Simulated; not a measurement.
# Li: stress in a strained cell, part 2 of 2

Aim: deform Li (equal xx and yy strain of +3 %) and compute stress, forces and field gradients with LAPW, PAW and all-electron datasets made for the crystal.

DFT PBE; a database cell (COD). «Crystal datasets» are all-electron PAW datasets made for this crystal. Earlier steps stand in the parts before.

### Step 5. All-electron PAW on datasets made for the crystal

Input file input.yaml:

```yaml
crystal:
  lattice:
    - [1.5970139347, 0.9220364251, 7.5883]
    - [-1.5970139347, 0.9220364251, 7.5883]
    - [0.0, -1.8440728502, 7.5883]
  atoms:
    - { symbol: Li, position: [0.0, 0.0, 0.0] }
    - { symbol: Li, position: [0.222, 0.222, 0.222] }
    - { symbol: Li, position: [0.778, 0.778, 0.778] }
kpoints:
  mp_grid: { grid: [12, 12, 12] }
scf:
  occupations: { method: fermi_dirac, width: 0.05 }
hamiltonian:
  xc: pbe
  pseudopotentials: { kind: all_electron, datasets: crystal }
output:
  forces: true
  stress: true
  eigenvalues: true
  efg: { contact_densities: true }
```

Started as:

```sh
dft run input.yaml --threads 1 --pin off --max-ram 6144MiB --backend cpu --events-out ev --progress --plain --runs-dir out
```

Output:

```text
basis.fft_grid_basis auto: the FFT boxes are laid along the combinations [[1, 0, -1], [0, 1, -1], [0, 0, 1]] of the cell's own vectors, 3.194, 3.194 and 7.809 Å long. The dense box has 15×15×27 points. Along the cell's own vectors, as sized, it would have 27×27×27, 3.24 times as many. Of the 12 symmetry operations that the crystal satisfies within crystal.symmetry.tolerance (time reversal apart; of a slab, those that keep its plane) the dense box along the cell's own vectors carries 12, and the one as laid loses 8 of those. basis.fft_grid_basis: typed keeps the cell's own vectors: state it where this run's energies or levels are differenced outside the engine with another run's, or held beside a run that keeps those vectors.
hamiltonian.pseudopotentials.datasets: crystal makes datasets for this crystal and solves the spheres of its atoms anew in each pass: cutoff 100.0 eV, the density's 400.0 eV; for an error of 0.50 meV an atom under PBE, 1.5 meV for the cell; an energy difference from a run of another recipe may be off by several times the error for the cell, under r2SCAN by more, where some 0.1 meV an atom stays at smaller errors; Li in spheres of 1.376 Å, 1 of its electrons in bands
Engine: dft
Pseudopotentials: kind: all_electron
Pseudopotential: Li, paw, valence charge 1, recommended cutoff 100 eV (normal), Koelling and Harmon's equation, gaussian nucleus
Functional definition: PBE
  parameter kappa = 0.804
  parameter beta = 0.06672455060314922
  exchange = pbe_x(kappa = kappa, mu = beta*pi^2/3)
  correlation = pbe_c(beta = beta)
Crystal: 3 atoms, lattice volume = 67.043 Å³
Basis set: ecut = 100 eV, 157 PW (Γ), FFT grids on a1−a3, a2−a3, a3, exchange–correlation on 30×30×54 points (8 copies of the dense FFT grid, shifted against one another)
Bands: 6, of which v1, the nominal top of the filled ones, is band 2 counted from 1 (1 counted from 0)
Symmetry: 12 space group operations
Space group: R-3m (ITA 166), of the structure as read, at distance tolerance 4.1e-5 Å
k-points: 189 of 1728
Non-local potential: Li, projectors of the file, l = 0: 1, l = 1: 1
PAW form: soft (Blöchl's): semilocal exchange-correlation on the pseudo side does not see the compensation charge
PAW one-centre angular grid: Li, 110 points (default); XC on its mesh's 2121 points in the sphere
Initial density: superposition of atomic densities (neutral atoms: chi_scale 0, normalization atom)
Initial wavefunctions: pseudopotential atomic-orbital guess
Functional: x = pbe(κ = 0.804, μ = 0.2195149727645171), c = pbe(β = 0.06672455060314922)
iter 1 solved again at ethr=1.69e-4 eV; its pass at ethr=1.00e-1 eV (dr2=5.07e-3 eV) is discarded
SCF iter   1: F=—  HF=-614.019853 eV  |F-HF|=—  |Δ(HF+E_count)|=         —  Δρ=2.42e-3  dr2=5.23e-3  ethr=1.69e-4  ⟨swp⟩=5.8  Hψ=9020  notcnv=0
preconditioner: auto → none  [metal: Δε(μ)=0.018 eV  Ē_g=5.074 eV  σ=0.050 eV  W_gap=0.09  n_scr=2 (ndim 8)  ℏωp=7.9 eV  f_vac=0.001  D(μ)=1.21/eV (n_scr^D=4)  sad-step TF]
SCF iter   2: F=—  HF=-614.035370 eV  |F-HF|=—  |Δ(HF+E_count)|=   1.55e-2  Δρ=1.71e-3  dr2=2.76e-3  ethr=1.69e-4  ⟨swp⟩=2.0  Hψ=1924  notcnv=0
iter 3 solved again at ethr=5.21e-6 eV; its pass at ethr=9.19e-5 eV (dr2=1.56e-4 eV) is discarded
SCF iter   3: F=—  HF=-614.045279 eV  |F-HF|=—  |Δ(HF+E_count)|=   9.91e-3  Δρ=3.12e-4  dr2=1.56e-4  ethr=5.21e-6  ⟨swp⟩=2.1  Hψ=5354  notcnv=0  defer=3
SCF iter   4: F=—  HF=-614.045414 eV  |F-HF|=—  |Δ(HF+E_count)|=   1.34e-4  Δρ=2.94e-4  dr2=6.82e-4  ethr=5.18e-6  ⟨swp⟩=2.2  Hψ=1561  notcnv=0  recentre
SCF iter   5: F=—  HF=-614.045320 eV  |F-HF|=—  |Δ(HF+E_count)|=   9.33e-5  Δρ=1.41e-4  dr2=8.01e-5  ethr=5.18e-6  ⟨swp⟩=2.2  Hψ=1551  notcnv=0
SCF iter   6: F=-614.045318 eV  HF=-614.045318 eV  |F-HF|=1.38e-9  |Δ(HF+E_count)|=   1.90e-6  Δρ=2.22e-6  dr2=1.12e-8  ethr=2.67e-6  ⟨swp⟩=1.9  Hψ=1504  notcnv=0
30 of the run's printed levels, from 0.44 eV on, may lie off, as they stand: their residual norms reach 0.0017 eV (residual_norms_ev in the JSON report holds each one's)
SCF 1 converged in 6 iterations: F = -614.045320 eV  dr2 = 1.12e-8
  Residual-converged pass: ⟨swp⟩=3.9  Hψ=2125  notcnv=0  max |occ|·‖R‖ = 6.3e-6 eV (tolerance 6.5e-6 eV)  dr2=6.68e-9  dr2_onsite=1.42e-8  max |Δocc| = 3.7e-7
SCF converged after 6 iterations
Free energy (F): -614.045320 eV
Harris-Foulkes:  -614.045320 eV  (|F-HF|=1.38e-9)
Internal energy: -614.034889 eV  (E = F + TS)
E sigma→0 (E₀):  -614.040105 eV
Entropy (-TS):   -0.010431 eV (-3.477 meV/atom)
Past the cutoff: the bands carry plane waves up to 1.75 times it, of which those up to 1.5 times it add -0.000038 eV an atom, each by itself; the spheres take 0.000041 eV an atom off the energy for waves past 1.75 times it
By the cutoff:   a pressure is off by up to 0.004 GPa (1.2 times the spheres' own share and the shells' term, over an atom's volume, and 0.004 GPa: a bound that held against runs at twice the plane waves)
Past the cutoffs: a stress includes 0.0000 GPa for waves and charges beyond them, in addition to the slope of what the spheres take
In the spheres:  the bands' charges fall short by 3.7e-7 e at most (sound up to 1e-3)
Fermi energy:    0.596647 eV
--- Per-component energies (eV) ---
  The terms above E_closure are by the made datasets' own strengths, without shells solved beside the bands.
--- Forces (eV/Å), atoms counted from 1 ---
  atom   1  Li     0.00000000     0.00000000    -0.00000000
  atom   2  Li    -0.00000000     0.00000000     0.00802824
  atom   3  Li     0.00000000     0.00000000    -0.00802824
  max |Σ_I F_I| component: 1.73e-18 eV/Å
--- Stress (GPa, compression-positive) ---
       -1.313394       0.000000       0.000000
        0.000000      -1.313394      -0.000000
       -0.000000       0.000000      -0.891709
  P = ⅓ Tr σ = -1.1728 GPa (-11.728 kbar)
--- PAW observables at the nuclei: V_zz in 10²¹ V/m², potentials from the cell's mean, atoms counted from 1 ---
  atom   1  Li V_zz =    +0.010860   η = 0.0000   by run symmetry: allowed
            electrostatic potential = -160.894019 V   contact ρ = 94.705044 e/Å³
  atom   2  Li V_zz =    +0.012131   η = 0.0000   by run symmetry: allowed
            electrostatic potential = -160.905526 V   contact ρ = 94.707700 e/Å³
  atom   3  Li V_zz =    +0.012131   η = 0.0000   by run symmetry: allowed
            electrostatic potential = -160.905526 V   contact ρ = 94.707700 e/Å³
--- Band table (eV; the first three rows and the last of 189) ---
  k-point 0: bands = ["-2.8217", "-0.8463", "-0.8459", "6.2493"]
  k-point 1: bands = ["-2.7157", "-0.8418", "-0.6284", "6.0881"]
  k-point 2: bands = ["-2.3974", "-0.6206", "-0.1878", "5.9884"]
  k-point 188: bands = ["-2.3244", "-2.3203", "0.8024", "3.4619"]
```

Run time: 3.8 s. Hardware: 1 thread of Intel Xeon Platinum 8488C (Sapphire Rapids), shared host; peak memory 0.34 GiB.

This run gives: pressure -1.17 GPa; largest force 0.008 eV/Å.

### Step 6. Stress and forces compared

Stress (GPa, compression positive):

```csv
method,xx,yy,zz,yz,xz,xy
LAPW,-1.31,-1.31,-0.89,0.00,0.00,0.00
PAW,-1.32,-1.32,-0.90,0.00,0.00,0.00
crystal datasets,-1.31,-1.31,-0.89,0.00,0.00,0.00
```

Forces (eV/Å):

```csv
atom,LAPW x,LAPW y,LAPW z,PAW x,PAW y,PAW z,crystal datasets x,crystal datasets y,crystal datasets z
Li1,0.000,0.000,0.000,0.000,0.000,0.000,0.000,0.000,0.000
Li2,0.000,0.000,0.008,0.000,0.000,0.008,0.000,0.000,0.008
Li3,0.000,0.000,-0.008,0.000,0.000,-0.008,0.000,0.000,-0.008
```

| method | pressure (GPa) | largest force (eV/Å) | Vzz Li1 (10²¹ V/m²) | Vzz Li2 (10²¹ V/m²) | SCF cycles, all passes |
| --- | --- | --- | --- | --- | --- |
| LAPW | -1.17 | 0.008 | – | – | 6 |
| PAW | -1.18 | 0.008 | 0.01 | 0.01 | 6 |
| crystal datasets | -1.17 | 0.008 | 0.01 | 0.01 | 6 |

### Step 7. What came out

This closing draws on all 2 parts.

| quantity | value |
| --- | --- |
| pressure | LAPW -1.17, PAW -1.18, crystal datasets -1.17 GPa |
| largest shear or deviatoric stress (LAPW) | 0.28 GPa |

The largest part of the stress beyond the pressure is 0.28 GPa in size, in the zz component; the atoms are carried along and not relaxed. No run of the undeformed cell stands beside it, so the pressure holds what the given cell had before the change. PAW: stress within 0.01 GPa of LAPW. Crystal datasets: stress within 0.01 GPa of LAPW.
